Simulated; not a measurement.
# Diffusion barrier of H in BPO4

How high is the barrier in BPO4 when interstitial H hops to an equivalent place? Supercell of 24 sites with charge -1; relaxed ends, then a climbing-image band.

Method: DFT PBE, scalar-relativistic, plane waves, PAW.

1 further run of the same task is left out (set aside as unsound or not needed).

### Step 1. Starting point

Symmetry: I-4, No. 82, tetragonal system. The conventional cell has a = 4.436 Å, b = 4.436 Å, c = 6.708 Å, α = 90.00°, β = 90.00°, γ = 90.00°. B (site symmetry -4) is surrounded by 4 O at 1.47 Å. Around P (site symmetry -4) lie 4 O at 1.55 Å. Around O (site symmetry 1) lie 1 B at 1.47 Å and 1 P at 1.55 Å.

Coordinates:

```cif
data_structure
_symmetry_space_group_name_H-M 'I-4'
_symmetry_Int_Tables_number 82
_cell_length_a 4.4355
_cell_length_b 4.4355
_cell_length_c 6.7077
_cell_angle_alpha 90.000
_cell_angle_beta 90.000
_cell_angle_gamma 90.000
_cell_volume 131.97
loop_
_atom_site_label
_atom_site_type_symbol
_atom_site_symmetry_multiplicity
_atom_site_Wyckoff_symbol
_atom_site_fract_x
_atom_site_fract_y
_atom_site_fract_z
_atom_site_occupancy
B1 B 2 d 0.50000 0.00000 0.25000 1
P1 P 2 a 0.00000 0.00000 0.00000 1
O1 O 8 g 0.25886 0.13259 0.12695 1
```

It goes back to an entry of the Materials Project, which need not be the stable form.

This cell was relaxed beforehand with the same method: volume 11.00 Å³/atom, gap on the mesh 7.26 eV.

### Step 2. Relaxing the first end

The supercell's rows are -1 1 0; -1 -1 -2; -1 -1 0 in vectors of the relaxed cell. Atom 25 is the H that will move.

Contents of input.yaml:

```yaml
crystal:
  lattice:
    - [4.4355354794, -4.4355354794, 0.0]
    - [-4.4355354794, -4.4355354794, 0.0]
    - [0.0, 0.0, -6.7077189867]
  atoms:
    - { symbol: B, position: [0.25, 0.25, 0.25] }
    - { symbol: B, position: [0.75, 0.25, 0.75] }
    - { symbol: B, position: [0.75, 0.75, 0.25] }
    - { symbol: B, position: [0.25, 0.75, 0.75] }
    - { symbol: P, position: [0.5, 0.0, 0.5] }
    - { symbol: P, position: [0.0, 0.0, 1.0] }
    - { symbol: P, position: [0.0, 0.5, 0.5] }
    - { symbol: P, position: [0.5, 0.5, 0.0] }
    - { symbol: O, position: [0.0631347587, 0.304278306, 0.3730519587] }
    - { symbol: O, position: [0.5631347587, 0.304278306, 0.8730519587] }
    - { symbol: O, position: [0.5631347587, 0.804278306, 0.3730519587] }
    - { symbol: O, position: [0.0631347587, 0.804278306, 0.8730519587] }
    - { symbol: O, position: [0.695721694, 0.0631347587, 0.6269480413] }
    - { symbol: O, position: [0.195721694, 0.0631347587, 0.1269480413] }
    - { symbol: O, position: [0.195721694, 0.5631347587, 0.6269480413] }
    - { symbol: O, position: [0.695721694, 0.5631347587, 0.1269480413] }
    - { symbol: O, position: [0.9368652413, 0.195721694, 0.8730519587] }
    - { symbol: O, position: [0.4368652413, 0.195721694, 0.3730519587] }
    - { symbol: O, position: [0.4368652413, 0.695721694, 0.8730519587] }
    - { symbol: O, position: [0.9368652413, 0.695721694, 0.3730519587] }
    - { symbol: O, position: [0.304278306, 0.4368652413, 0.1269480413] }
    - { symbol: O, position: [0.804278306, 0.4368652413, 0.6269480413] }
    - { symbol: O, position: [0.804278306, 0.9368652413, 0.1269480413] }
    - { symbol: O, position: [0.304278306, 0.9368652413, 0.6269480413] }
    - { symbol: H, position: [0.761462076, 0.7595532903, 0.7646757488] }
total_charge: -1
basis:
  ecutwfc: 420
  xc_grid: 2
kpoints:
  mp_grid: { grid: [2, 2, 2], shift: [0.5, 0.5, 0.5] }
hamiltonian:
  xc: pbe
scf:
  occupations: { method: gaussian, width: 0.02 }
output:
  forces: true
  stress: false
  eigenvalues: true
  write_density: true
  write_potential: true
  elf: true
  volumetric_format: npy
relax:
  adjacent_minimum: "off"
  f_tol: 0.02
  max_steps: 60
```

Command:

```console
> dft run input.yaml --threads 4 --pin off --max-ram 8192MiB --backend cpu --events-out ev --progress --plain --runs-dir out
```

Log (excerpt; [...] marks lines left out):

```text
Warning: RAYON_NUM_THREADS=4 ignored (pool sized by the plan → 4); use --threads N
[...]
Pseudopotentials: kind: paw
Pseudopotential: B, paw, valence charge 3, recommended cutoff 420 eV (normal), B.paw
Pseudopotential: P, paw, valence charge 5, recommended cutoff 420 eV (normal), P.paw
Pseudopotential: O, paw, valence charge 6, recommended cutoff 420 eV (normal), O.paw
Pseudopotential: H, paw, valence charge 1, recommended cutoff 420 eV (normal), H.paw
Functional definition: PBE
[...]
Crystal: 25 atoms, lattice volume = 263.935 Å³
Basis set: ecut = 420 eV, 5171 PW (Γ), exchange–correlation on 90×90×90 points (8 copies of the dense FFT grid, shifted against one another)
Bands: 90, of which v1, the nominal top of the filled ones, is band 65 counted from 1 (64 counted from 0)
Symmetry: 1 space group operations
Space group: P1 (ITA 1), of the structure as read, at distance tolerance 6.4e-5 Å
k-points: 4 of 8 (time reversal used)
[...]
SCF iter   1: F=—  HF=-12747.369865 eV  |F-HF|=—  |Δ(HF+E_count)|=         —  Δρ=3.99e-2  dr2=6.96e0  ethr=1.77e-3  ⟨swp⟩=7.0  Hψ=1877  notcnv=0  defer=41
[...]
relax step   1: F+E_penalty+E_count = -12744.70447155 eV  Δ(F+E_penalty+E_count) = +0.000e0 eV  max|allowed force component| = 1.681e0 eV/Å  Δτ_max = 0.0000 Å  (8 SCF iters, dr2 threshold 1.00e-5 eV, accepted)
[...]
relax step   5: F+E_penalty+E_count = -12745.96077735 eV  Δ(F+E_penalty+E_count) = -3.920e-1 eV  max|allowed force component| = 1.710e0 eV/Å  Δτ_max = 0.1952 Å  (7 SCF iters, dr2 threshold 1.00e-4 eV, accepted)
[...]
relax step   9: F+E_penalty+E_count = -12748.03857230 eV  Δ(F+E_penalty+E_count) = -1.840e-1 eV  max|allowed force component| = 1.674e0 eV/Å  Δτ_max = 0.1948 Å  (6 SCF iters, dr2 threshold 1.00e-4 eV, accepted)
[...]
relax step  13: F+E_penalty+E_count = -12748.32063488 eV  Δ(F+E_penalty+E_count) = -1.252e-2 eV  max|allowed force component| = 1.670e-1 eV/Å  Δτ_max = 0.0886 Å  (5 SCF iters, dr2 threshold 1.76e-5 eV, accepted)
[...]
relax step  15: F+E_penalty+E_count = -12748.32557751 eV  Δ(F+E_penalty+E_count) = -4.943e-3 eV  max|allowed force component| = 3.657e-2 eV/Å  Δτ_max = 0.0379 Å  (8 SCF iters, accepted)
relax step  16: F+E_penalty+E_count = -12748.32574612 eV  Δ(F+E_penalty+E_count) = -1.686e-4 eV  max|allowed force component| = 3.239e-2 eV/Å  Δτ_max = 0.0065 Å  (6 SCF iters, accepted)
[...]
SCF iter   2: F=—  HF=-12748.326009 eV  |F-HF|=—  |Δ(HF+E_count)|=   3.22e-5  Δρ=2.18e-4  dr2=5.38e-5  ethr=1.61e-7  ⟨swp⟩=2.0  Hψ=448  notcnv=0  defer=73
```

### Step 3. The output, continued: H interstitial, charge -1, atoms relaxed

Output, continued:

```text
SCF iter   3: F=—  HF=-12748.325924 eV  |F-HF|=—  |Δ(HF+E_count)|=   8.54e-5  Δρ=6.32e-5  dr2=7.07e-6  ethr=4.14e-8  ⟨swp⟩=2.0  Hψ=499  notcnv=0  defer=73
SCF iter   4: F=—  HF=-12748.325922 eV  |F-HF|=—  |Δ(HF+E_count)|=   1.62e-6  Δρ=1.26e-5  dr2=2.56e-7  ethr=5.44e-9  ⟨swp⟩=3.0  Hψ=526  notcnv=0  defer=73
SCF iter   5: F=-12748.325922 eV  HF=-12748.325922 eV  |F-HF|=8.73e-10  |Δ(HF+E_count)|=   6.88e-8  Δρ=3.67e-6  dr2=3.10e-8  ethr=7.69e-11  ⟨swp⟩=20.8  Hψ=2989  notcnv=0
SCF 17 converged in 5 iterations: F = -12748.325922 eV  dr2 = 3.10e-8
relax step  17: F+E_penalty+E_count = -12748.32592246 eV  Δ(F+E_penalty+E_count) = -1.763e-4 eV  max|allowed force component| = 9.354e-3 eV/Å  Δτ_max = 0.0053 Å  (5 SCF iters, accepted)
SCF converged after 5 iterations
Free energy (F): -12748.325922 eV
Harris-Foulkes:  -12748.325922 eV  (|F-HF|=8.73e-10)
Internal energy: -12748.325922 eV  (E = F + TS)
E sigma→0 (E₀):  -12748.325922 eV
Fermi energy:    7.443122 eV
--- Per-component energies (eV) ---
  E_band       = -583.328469
  E_kinetic    = 3383.447571
  E_local      = -8119.156247  (includes V_loc(G=0)·N_el)
  E_nonlocal   = 938.653349
  E_hartree    = 2888.814152
  E_xc         = -1579.815144
  E_vxc        = -1934.715533  (∫ρ·V_xc dr)
  E_paw        = -5134.696898  (= ΣΔE_a)
  E_vpaw       = -629.222530  (= ΣTr[D̂ρ^β])
  E_aug_tail   = 0.039394  (compensation charges beyond the density's cutoff)
  E_ewald      = -5125.612099
  E_smearing   = -0.000000  (= −TS)
  E_closure    = -0.000000  (closes the sum)
  E_deformation_potential = -11.872778  (in the stress; not in F)
  Σ components = -12748.325922   (vs F -12748.325922, Δ=0.00e0)
--- Forces (eV/Å), atoms counted from 1 ---
  atom   1  B      0.00391058     0.00288672     0.00033614
  atom   2  B     -0.00178880    -0.00935458    -0.00304843
  atom   3  B     -0.00043337    -0.00142008    -0.00187391
  atom   4  B      0.00120553     0.00291903    -0.00366213
  atom   5  P     -0.00262537     0.00068125     0.00932956
  atom   6  P      0.00118226     0.00027368    -0.00140567
  atom   7  P     -0.00151674    -0.00030231     0.00210866
  atom   8  P     -0.00224643    -0.00080397    -0.00050664
  atom   9  O     -0.00076534     0.00001242    -0.00160667
  atom  10  O      0.00150245     0.00140654     0.00233378
  atom  11  O     -0.00068406    -0.00084767     0.00004859
  atom  12  O      0.00089219     0.00086571     0.00108214
  atom  13  O     -0.00021485    -0.00070708     0.00117036
  atom  14  O     -0.00057945    -0.00074386    -0.00052483
  atom  15  O      0.00009294     0.00022935     0.00007999
  atom  16  O     -0.00051340     0.00065018     0.00059504
  atom  17  O     -0.00076744     0.00090717     0.00197104
  atom  18  O     -0.00009303    -0.00028193    -0.00213981
  atom  19  O     -0.00065355    -0.00095828     0.00159713
  atom  20  O      0.00045647     0.00036291     0.00055016
  atom  21  O     -0.00200762    -0.00095884     0.00149647
  atom  22  O      0.00095129     0.00200162    -0.00182753
  atom  23  O      0.00023984     0.00002170    -0.00025882
  atom  24  O     -0.00188458     0.00042230    -0.00058277
  atom  25  H      0.00634562     0.00272185    -0.00527258
  max |Σ_I F_I| component: 1.62e-5 eV/Å
--- Band table (eV) ---
  k-point 0: bands = ["-18.2147", "-17.8316", "-17.7917", "-16.8812", "-16.3238", "-16.1750", "-16.0782", "-15.6007", "-15.3945", "-15.3591", "-15.3041", "-15.2119", "-15.1815", "-14.8410", "-14.7193", "-13.8605", "-7.6313", "-6.7451", "-6.7054", "-6.4280", "-5.2525", "-5.0536", "-4.7681", "-4.4029", "-4.1066", "-3.7402", "-3.5527", "-3.5196", "-3.4596", "-3.3342", "-2.9488", "-2.7222", "-1.1761", "-0.9195", "-0.8187", "-0.7038", "-0.5482", "-0.3704", "-0.0448", "0.0268", "0.1385", "0.2614", "0.2976", "0.4560", "0.5894", "0.7935", "0.9593", "1.0745", "1.2279", "1.3491", "1.3944", "1.5666", "1.6691", "1.7284", "1.7896", "1.9709", "2.1267", "2.2055", "2.2550", "2.3312", "2.4419", "2.5733", "3.1603", "3.3637", "4.3076", "10.6396", "11.2158", "11.3485", "11.5573", "11.6855", "11.8006", "11.9924", "12.0757", "12.2268", "12.4105", "12.5353", "12.7295", "12.8011", "12.9557", "13.1519", "13.7011", "14.0025", "14.3953", "14.5391", "14.8902", "15.1306", "15.2189", "15.3546", "15.6265", "15.8271"]
  k-point 1: bands = ["-18.2162", "-17.8166", "-17.7997", "-16.9097", "-16.3016", "-16.1623", "-16.0899", "-15.5783", "-15.3906", "-15.3589", "-15.2908", "-15.2345", "-15.1891", "-14.8548", "-14.7172", "-13.8609", "-7.6093", "-6.7551", "-6.6794", "-6.4771", "-5.2098", "-5.0348", "-4.8191", "-4.3309", "-4.1610", "-3.7221", "-3.6278", "-3.5187", "-3.4633", "-3.3226", "-2.9292", "-2.7360", "-1.1793", "-0.9070", "-0.8354", "-0.7141", "-0.4868", "-0.3287", "-0.1965", "0.0404", "0.1295", "0.2986", "0.4506", "0.5150", "0.5702", "0.8005", "0.8652", "0.9818", "1.2436", "1.3045", "1.3980", "1.5109", "1.6940", "1.8282", "1.9160", "1.9789", "2.1308", "2.1718", "2.2443", "2.3111", "2.4247", "2.5238", "3.1072", "3.3868", "4.3333", "10.5507", "11.2763", "11.3585", "11.5768", "11.6657", "11.7540", "11.9638", "12.1077", "12.2040", "12.3065", "12.4674", "12.6858", "12.8864", "13.0616", "13.2457", "13.8505", "14.0413", "14.2657", "14.5185", "14.9134", "15.0301", "15.3445", "15.4009", "15.5589", "15.7821"]
  k-point 2: bands = ["-18.2117", "-17.8393", "-17.7996", "-16.7924", "-16.3500", "-16.2957", "-16.0594", "-15.5709", "-15.4024", "-15.3422", "-15.3058", "-15.2389", "-15.1736", "-14.7850", "-14.7008", "-13.9039", "-7.6011", "-6.7790", "-6.6571", "-6.5053", "-5.2068", "-5.0821", "-4.7350", "-4.3065", "-4.1839", "-3.7153", "-3.6246", "-3.5495", "-3.4164", "-3.3005", "-2.9709", "-2.7271", "-1.3121", "-1.0236", "-0.8078", "-0.5857", "-0.4812", "-0.3135", "-0.1082", "0.0545", "0.2180", "0.2816", "0.3579", "0.3918", "0.5774", "0.7470", "0.8735", "1.0669", "1.2452", "1.3550", "1.4732", "1.5084", "1.6584", "1.7399", "1.8989", "2.0392", "2.1481", "2.1627", "2.2845", "2.3236", "2.4440", "2.4901", "3.0819", "3.3693", "4.2968", "10.6671", "11.1675", "11.3887", "11.5111", "11.6672", "11.7738", "12.1135", "12.1471", "12.2055", "12.3812", "12.5538", "12.6727", "12.8020", "12.9861", "13.0573", "13.7314", "14.1430", "14.2503", "14.4846", "14.9421", "15.0303", "15.1850", "15.5962", "15.6406", "15.8823"]
  k-point 3: bands = ["-18.2142", "-17.8338", "-17.7907", "-16.8747", "-16.3472", "-16.1922", "-16.0414", "-15.5962", "-15.4109", "-15.3376", "-15.2877", "-15.2263", "-15.1866", "-14.8090", "-14.7692", "-13.8508", "-7.6472", "-6.7709", "-6.6027", "-6.4617", "-5.2882", "-5.0985", "-4.7302", "-4.3489", "-4.1094", "-3.7387", "-3.6427", "-3.5800", "-3.4027", "-3.2921", "-3.0280", "-2.6464", "-1.0925", "-0.9639", "-0.8715", "-0.6670", "-0.5463", "-0.3350", "-0.1293", "0.0561", "0.1212", "0.2393", "0.3644", "0.5215", "0.7164", "0.8141", "0.8880", "1.0825", "1.1622", "1.2493", "1.3804", "1.5447", "1.6217", "1.7503", "1.8356", "1.9415", "2.1164", "2.2335", "2.2761", "2.3189", "2.3969", "2.6021", "3.1493", "3.3823", "4.3356", "10.6754", "11.2131", "11.3801", "11.5006", "11.6221", "11.7686", "11.9517", "12.0979", "12.2278", "12.4200", "12.6016", "12.6729", "12.7724", "13.0328", "13.1981", "13.6582", "14.0972", "14.4168", "14.5557", "14.9481", "15.0227", "15.1517", "15.3650", "15.5955", "15.8609"]
--- Relaxed structure (17 steps of the walk, 16 accepted, 0 SCFs on fresh bases) ---
  F+E_penalty+E_count = -12748.32592246 eV   max|allowed force component| = 9.354e-3 eV/Å
  atoms:
    - { symbol: B, position: [0.27308611991189724, 0.22874162072557036, 0.27630067835525374] }
    - { symbol: B, position: [0.7612701389119114, 0.2583045914192728, 0.7466819701083458] }
    - { symbol: B, position: [0.7466914117467436, 0.7525244886517868, 0.2395529932130636] }
    - { symbol: B, position: [0.24452121412477773, 0.7551101401795235, 0.7597149192687206] }
    - { symbol: P, position: [0.5260469503734779, -0.04741083755113068, 0.5314002156759354] }
    - { symbol: P, position: [0.006073235517610887, 0.008304392671010439, 1.004805245930739] }
    - { symbol: P, position: [0.006144876085336731, 0.5056847095895232, 0.4997577227436804] }
    - { symbol: P, position: [0.5060350971252403, 0.492129727082502, 0.006400983305815064] }
    - { symbol: O, position: [0.07069736096533902, 0.3053086331144343, 0.38198251600728444] }
    - { symbol: O, position: [0.56793225745069, 0.3044515325496372, 0.8685067521504277] }
    - { symbol: O, position: [0.5511075265375832, 0.8078190708007397, 0.3320205404690432] }
    - { symbol: O, position: [0.05447654410678393, 0.807738831861806, 0.8772850425574236] }
    - { symbol: O, position: [0.7261023716031436, 0.08576192954146783, 0.6164096050053263] }
    - { symbol: O, position: [0.20159123337914048, 0.05585346311291056, 0.13636884930569304] }
    - { symbol: O, position: [0.2006858309375767, 0.5719595341899857, 0.6267892144625534] }
    - { symbol: O, position: [0.7145893184434429, 0.5643399880766542, 0.11016898667775185] }
    - { symbol: O, position: [0.9488948167786204, 0.20922675554099918, 0.8820637421145858] }
    - { symbol: O, position: [0.44160740279096555, 0.16860652478346302, 0.40042415395211084] }
    - { symbol: O, position: [0.417581158730679, 0.6881433518093392, 0.8968622156667835] }
    - { symbol: O, position: [0.9355441828906592, 0.6972638743394981, 0.36993928794674896] }
    - { symbol: O, position: [0.3315690229697918, 0.41828210763818435, 0.15060200232052856] }
    - { symbol: O, position: [0.8153034699702668, 0.4547210245496902, 0.6373688788854028] }
    - { symbol: O, position: [0.8081146872705229, 0.9467744082489227, 0.1266226500760147] }
    - { symbol: O, position: [0.30042249470782656, 0.9417278277238649, 0.6463416266853476] }
    - { symbol: H, position: [0.6053733526699723, 0.7781855996503453, 0.64030495591542] }
```

It took 55 s on 4 threads of Intel Xeon at 2.60GHz (Ice Lake), shared host; peak memory 0.81 GiB.

Step by step:

| step | energy from step 1 (eV/cell) | largest force component (eV/Å) |
| --- | --- | --- |
| 1 | 0.0000 | 1.6812 |
| 2 | -0.2726 | 1.2546 |
| 3 | -0.5505 | 1.0757 |
| 4 | -0.8643 | 1.2297 |
| 5 | -1.2563 | 1.7100 |
| 6 | -1.8276 | 2.2557 |
| 7 | -2.5636 | 2.3535 |
| 8 | -3.1501 | 1.0707 |
| 9 | -3.3341 | 1.6739 |
| 10 | -3.5267 | 0.3595 |
| 11 | -3.5863 | 0.3181 |
| 12 | -3.6036 | 0.2054 |
| 13 | -3.6162 | 0.1670 |
| 14x | -3.6146 | 0.1275 |
| 15 | -3.6211 | 0.0366 |
| 16 | -3.6213 | 0.0324 |
| 17 | -3.6215 | 0.0094 |

Step 1 is the start. 1 step was tried and not accepted (marked x).

The atom that moved most is H25, by 1.29 Å.

For the maps the cell is shifted so that the defect's site lies at its middle.

Density in a lattice plane of the grid's cell (edges 6.27 and 6.27 Å, at 0.480 of the third edge), which holds O and H.

Ten even steps from '0' (0.01 e/Å³) to '9' (7.23 e/Å³):
```
000000000000000100000000
000000000000002321000000
000000000000025763000000
000000000000137984100000
000122210000124762000000
000267531000011210000000
001379731100000000000000
000245421011100000000000
000011100011210000000000
000000000001210000000000
000000000000100000000000
011210000000000000000000
135631000000000000000000
259962000000000001100001
247851000000000124321001
112310000000000269842100
000000000000000269842000
000000000000000134421000
000000000000000011100000
000000000000000000000000
```
Columns run along the first of these edges and rows up along the second, over one cell in 24 and 20 even steps from the bottom left corner. Atoms in the plane (fractional): O at (0.63, 0.80), O at (0.11, 0.29), O at (0.72, 0.17), O at (0.21, 0.66), H at (0.51, 0.50).

ELF in the same plane.

Values, 12 rows by 12 columns:
```
0.01 0.01 0.02 0.02 0.04 0.04 0.29 0.75 0.77 0.38 0.04 0.01
0.01 0.24 0.45 0.24 0.11 0.19 0.66 0.62 0.59 0.74 0.14 0.01
0.12 0.78 0.88 0.78 0.59 0.34 0.76 0.75 0.81 0.83 0.24 0.01
0.17 0.80 0.68 0.57 0.78 0.29 0.44 0.39 0.60 0.54 0.06 0.01
0.05 0.56 0.78 0.73 0.45 0.73 0.97 0.61 0.08 0.03 0.01 0.01
0.05 0.14 0.34 0.35 0.13 0.89 1.00 0.99 0.31 0.00 0.01 0.01
0.40 0.69 0.58 0.14 0.04 0.63 0.98 0.64 0.05 0.03 0.04 0.09
0.75 0.57 0.78 0.59 0.04 0.05 0.10 0.07 0.42 0.46 0.25 0.32
0.80 0.60 0.84 0.75 0.08 0.00 0.04 0.66 0.87 0.79 0.71 0.36
0.51 0.74 0.79 0.48 0.02 0.00 0.06 0.72 0.73 0.39 0.79 0.36
0.11 0.15 0.17 0.02 0.01 0.01 0.03 0.38 0.79 0.76 0.57 0.20
0.03 0.01 0.00 0.01 0.02 0.01 0.05 0.17 0.25 0.28 0.10 0.03
```
Columns run along the first of these edges and rows up along the second, over one cell in 12 and 12 even steps from the bottom left corner. Atoms in the plane (fractional): O at (0.63, 0.80), O at (0.11, 0.29), O at (0.72, 0.17), O at (0.21, 0.66), H at (0.51, 0.50).

Both are smooth fields of the valence electrons: close to the nuclei they are not physical.

The highest ELF values outside the cores: 1.00 at H; 0.89 beside O, off the lines to its neighbours, 0.7 Å from O; 0.89 on the B–O line, 0.7 Å from B.

[end of part 1 of 2]
